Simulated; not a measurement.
# CdPd: response to strain

CdPd is deformed so: zz strain of -2 %. What stress and forces result, by LAPW, PAW and all-electron datasets made for the crystal?

Method: DFT PBEsol, scalar-relativistic.

## Step 1: Starting point

The structure is tetragonal, space group P4/mmm (No. 123). The conventional cell has a = 3.028 Å, b = 3.028 Å, c = 3.631 Å, α = 90.00°, β = 90.00°, γ = 90.00°. Cd (site symmetry 4/mmm) has 8 Pd at 2.81 Å and 4 Cd at 3.03 Å as nearest neighbours. Pd (site symmetry 4/mmm) has 8 Cd at 2.81 Å and 4 Pd at 3.03 Å as nearest neighbours.

Coordinates:

```xyz
2
Lattice="3.0276 0.0000 0.0000 0.0000 3.0276 0.0000 0.0000 0.0000 3.6310" Properties=species:S:1:pos:R:3 pbc="T T T"
Cd    0.0000    0.0000    0.0000
Pd    1.5138    1.5138    1.8155
```

Atoms are numbered in the order of the input: Cd1, Pd2.

## Step 2: The deformed structure

Space group P4/mmm before, P4/mmm after.

## Step 3: LAPW, all electrons

The input, input.yaml:

```yaml
crystal:
  lattice:
    - [3.0276, 0.0, 0.0]
    - [0.0, 3.0276, 0.0]
    - [0.0, 0.0, 3.55838]
  atoms:
    - { symbol: Cd, position: [0.0, 0.0, 0.0] }
    - { symbol: Pd, position: [0.5, 0.5, 0.5] }
kpoints:
  mp_grid: { grid: [11, 11, 9] }
  band_path:
    path:
      - [0.0, 0.0, 0.0]
      - [0.0, 0.5, 0.0]
      - [0.5, 0.5, 0.0]
      - [0.0, 0.0, 0.0]
      - [0.0, 0.0, 0.5]
      - [0.0, 0.5, 0.5]
      - [0.5, 0.5, 0.5]
      - [0.0, 0.0, 0.5]
      - [0.0, 0.5, 0.0]
    npoints: 5
scf:
  occupations: { method: fermi_dirac, width: 0.05 }
hamiltonian:
  xc: pbesol
  pseudopotentials: { kind: all_electron, lapw: { basis_error: 0.0005 } }
output:
  forces: true
  stress: true
  eigenvalues: true
```

Launch:

```console
$ dft run input.yaml --threads 1 --pin off --max-ram 3072MiB --backend cpu --events-out ev --progress --plain --runs-dir out
```

The program printed, shortened:

```text
LAPW: plane waves up to 8.579 Å⁻¹, error target 5.0e-4 eV per atom; small_component_spin mean_spin; Pd in spheres of 1.388 Å, 28 of its electrons in bands, Dirac shells []; Cd in spheres of 1.395 Å, 20 of its electrons in bands, Dirac shells []
[...]
Pseudopotentials: kind: all_electron
Pseudopotential: Cd, LAPW, valence charge 20, Koelling and Harmon's equation, gaussian nucleus
Pseudopotential: Pd, LAPW, valence charge 28, Koelling and Harmon's equation, gaussian nucleus
Functional definition: PBEsol
[...]
Crystal: 2 atoms, lattice volume = 32.617 Å³
Basis set: ecut = 280.41826991885773 eV, 361 PW (Γ), exchange–correlation at level 2
Bands: 29, of which v1, the nominal top of the filled ones, is band 24 counted from 1 (23 counted from 0)
Symmetry: 16 space group operations
Space group: P4/mmm (ITA 123), of the structure as read, at distance tolerance 3.2e-5 Å
k-points: 105 of 1089
[...]
SCF iter   1: F=—  HF=-289407.778884 eV  |F-HF|=—  |Δ(HF+E_count)|=         —  Δρ=5.15e-2  dr2=9.98e-1  ethr=2.08e-3  ⟨swp⟩=2.0  Hψ=19971  notcnv=0
[...]
the basis was enlarged: its passes take 46.3 KiB over the memory plan, 1 of 1 planned eigensolver slots
[...]
SCF iter   8: F=-289406.423657 eV  HF=-289406.423657 eV  |F-HF|=1.54e-8  |Δ(HF+E_count)|=   4.61e-7  Δρ=4.19e-6  dr2=1.10e-8  ethr=2.32e-9  ⟨swp⟩=2.0  Hψ=8735  notcnv=0
[...]
NSCF: frozen V_eff on 41 k-points
SCF converged after 8 iterations
Free energy (F): -289406.423657 eV
[...]
E sigma→0 (E₀):  -289406.421907 eV
Entropy (-TS):   -0.003500 eV (-1.750 meV/atom)
Fermi energy:    20.308653 eV
[...]
--- Forces (eV/Å), atoms counted from 1 ---
  atom   1  Cd     0.00000000     0.00000000     0.00000000
  atom   2  Pd    -0.00000000     0.00000000     0.00000000
[...]
--- Stress (GPa, compression-positive) ---
        0.828684      -0.000000      -0.000000
       -0.000000       0.828684      -0.000000
       -0.000000      -0.000000       2.538221
  P = ⅓ Tr σ = 1.3985 GPa (13.985 kbar)
--- Band table (eV; the first three rows and the last of 105) ---
[...]
```

Run time: 24 s. Hardware: 1 thread of Intel Xeon Platinum 8488C (Sapphire Rapids), shared host; peak memory 0.58 GiB.

In short: pressure 1.40 GPa; no gap.

## Step 4: Frozen-core PAW

The input, input.yaml:

```yaml
crystal:
  lattice:
    - [3.0276, 0.0, 0.0]
    - [0.0, 3.0276, 0.0]
    - [0.0, 0.0, 3.55838]
  atoms:
    - { symbol: Cd, position: [0.0, 0.0, 0.0] }
    - { symbol: Pd, position: [0.5, 0.5, 0.5] }
kpoints:
  mp_grid: { grid: [11, 11, 9] }
scf:
  occupations: { method: fermi_dirac, width: 0.05 }
hamiltonian:
  xc: pbesol
  pseudopotentials: { kind: paw }
output:
  forces: true
  stress: true
  eigenvalues: true
  efg: { contact_densities: true }
```

Launch:

```console
$ dft run input.yaml --threads 1 --pin off --max-ram 3072MiB --backend cpu --events-out ev --progress --plain --runs-dir out
```

The program printed, shortened:

```text
Pd, Cd: output.efg is read without spin–orbit coupling, which moves field gradients at and beside such atoms by some per cent and up to a factor of two; PAW files take it under magnetization.noncollinear and magnetization.spin_orbit
[...]
Pseudopotentials: kind: paw
Pseudopotential: Cd, paw, valence charge 20, recommended cutoff 420 eV (normal)
Pseudopotential: Pd, paw, valence charge 18, recommended cutoff 420 eV (normal)
Functional definition: PBEsol
[...]
Crystal: 2 atoms, lattice volume = 32.617 Å³
Basis set: ecut = 420 eV, 611 PW (Γ), exchange–correlation on 48×48×48 points (8 copies of the dense FFT grid, shifted against one another)
Bands: 23, of which v1, the nominal top of the filled ones, is band 19 counted from 1 (18 counted from 0)
Symmetry: 16 space group operations
Space group: P4/mmm (ITA 123), of the structure as read, at distance tolerance 3.2e-5 Å
k-points: 105 of 1089
[...]
Free energy (F): -15091.573919 eV
[...]
E sigma→0 (E₀):  -15091.572168 eV
Entropy (-TS):   -0.003501 eV (-1.751 meV/atom)
Fermi energy:    18.793880 eV
[...]
--- Forces (eV/Å), atoms counted from 1 ---
  atom   1  Cd    -0.00000000     0.00000000     0.00000000
  atom   2  Pd     0.00000000    -0.00000000    -0.00000000
[...]
--- Stress (GPa, compression-positive) ---
        0.856035      -0.000000      -0.000000
       -0.000000       0.856035      -0.000000
       -0.000000      -0.000000       2.557089
  P = ⅓ Tr σ = 1.4231 GPa (14.231 kbar)
--- PAW observables at the nuclei: V_zz in 10²¹ V/m², potentials from the cell's mean, atoms counted from 1 ---
  atom   1  Cd V_zz =    -3.819043   η = 0.0000   by run symmetry: allowed
            electrostatic potential = -7715.352640 V   contact ρ = 1034404.621346 e/Å³
  atom   2  Pd V_zz =    +2.822080   η = 0.0000   by run symmetry: allowed
            electrostatic potential = -7254.184878 V   contact ρ = 864330.955983 e/Å³
--- Band table (eV; the first three rows and the last of 105) ---
[... band rows left out ...]
[...]
```

Run time: 7.3 s. Hardware: 1 thread of Intel Xeon Platinum 8488C (Sapphire Rapids), shared host; peak memory 0.45 GiB.

This run gives: pressure 1.42 GPa; no gap; Vzz Cd1 -3.82 (η = 0.00), Pd2 2.82 (η = 0.00) (10²¹ V/m²).

## Step 5: All-electron PAW on datasets made for the crystal

Changes to input.yaml since step 4:

```diff
@@ -14,3 +14,3 @@
   xc: pbesol
-  pseudopotentials: { kind: paw }
+  pseudopotentials: { kind: all_electron, datasets: crystal }
 output:
```

Launch:

```console
$ dft run input.yaml --threads 1 --pin off --max-ram 3072MiB --backend cpu --events-out ev --progress --plain --runs-dir out
```

The program printed, shortened:

```text
[...]
Pd, Cd: output.efg is read without spin–orbit coupling, which moves field gradients at and beside such atoms by some per cent and up to a factor of two; PAW files take it under magnetization.noncollinear and magnetization.spin_orbit
[...]
Pseudopotentials: kind: all_electron
Pseudopotential: Cd, paw, valence charge 20, recommended cutoff 260 eV (normal), Koelling and Harmon's equation, gaussian nucleus
Pseudopotential: Pd, paw, valence charge 18, recommended cutoff 260 eV (normal), Koelling and Harmon's equation, gaussian nucleus
Functional definition: PBEsol
[...]
Crystal: 2 atoms, lattice volume = 32.617 Å³
Basis set: ecut = 260 eV, 293 PW (Γ), exchange–correlation on 32×32×40 points (8 copies of the dense FFT grid, shifted against one another)
Bands: 15, of which v1, the nominal top of the filled ones, is band 11 counted from 1 (10 counted from 0)
[...]
  atom   1  Cd    -0.00000000     0.00000000     0.00000000
  atom   2  Pd    -0.00000000    -0.00000000    -0.00000000
[...]
--- Stress (GPa, compression-positive) ---
        0.828769      -0.000000      -0.000000
       -0.000000       0.828769      -0.000000
       -0.000000      -0.000000       2.539009
  P = ⅓ Tr σ = 1.3988 GPa (13.988 kbar)
  It holds what live shells' own plane waves past their cutoff add
--- PAW observables at the nuclei: V_zz in 10²¹ V/m², potentials from the cell's mean, atoms counted from 1 ---
  atom   1  Cd V_zz =    -3.902968   η = 0.0000   by run symmetry: allowed
            electrostatic potential = -7713.397620 V   contact ρ = 1034374.804828 e/Å³
  atom   2  Pd V_zz =    +2.757848   η = 0.0000   by run symmetry: allowed
            electrostatic potential = -7252.350556 V   contact ρ = 864333.003167 e/Å³
--- Band table (eV; the first three rows and the last of 105) ---
  k-point 0: bands = ["10.8619", "10.9944", "11.4729", "11.9327", "11.9327", "12.1814", "16.6774", "17.0780", "18.5090", "18.5090", "18.7479", "23.6723", "28.2163"]
[...]
```

Wall time 16 s (1 thread of Intel Xeon Platinum 8488C (Sapphire Rapids), shared host); peak memory 0.66 GiB.

Result: pressure 1.40 GPa; no gap; Vzz Cd1 -3.90 (η = 0.00), Pd2 2.76 (η = 0.00) (10²¹ V/m²).

## Step 6: Side by side

Stress (GPa, compression positive):

```
          method    xx    yy    zz    yz    xz    xy
            LAPW  0.83  0.83  2.54  0.00  0.00  0.00
             PAW  0.86  0.86  2.56  0.00  0.00  0.00
crystal datasets  0.83  0.83  2.54  0.00  0.00  0.00
```

| method | pressure (GPa) | Vzz Cd1 (10²¹ V/m²) | Vzz Pd2 (10²¹ V/m²) | SCF cycles, all passes |
| --- | --- | --- | --- | --- |
| LAPW | 1.40 | – | – | 8 |
| PAW | 1.42 | -3.82 | 2.82 | 7 |
| crystal datasets | 1.40 | -3.90 | 2.76 | 9 |

## Step 7: Summary of results

| quantity | value |
| --- | --- |
| pressure | LAPW 1.40, PAW 1.42, crystal datasets 1.40 GPa |
| largest shear or deviatoric stress (LAPW) | 1.14 GPa |

**Reading.** The largest part of the stress beyond the pressure is 1.14 GPa in size, in the zz component; the atoms are carried along and not relaxed. No run of the undeformed cell stands beside it, so the pressure holds what the given cell had before the change. PAW: stress within 0.03 GPa of LAPW. Crystal datasets: stress within 0.01 GPa of LAPW.
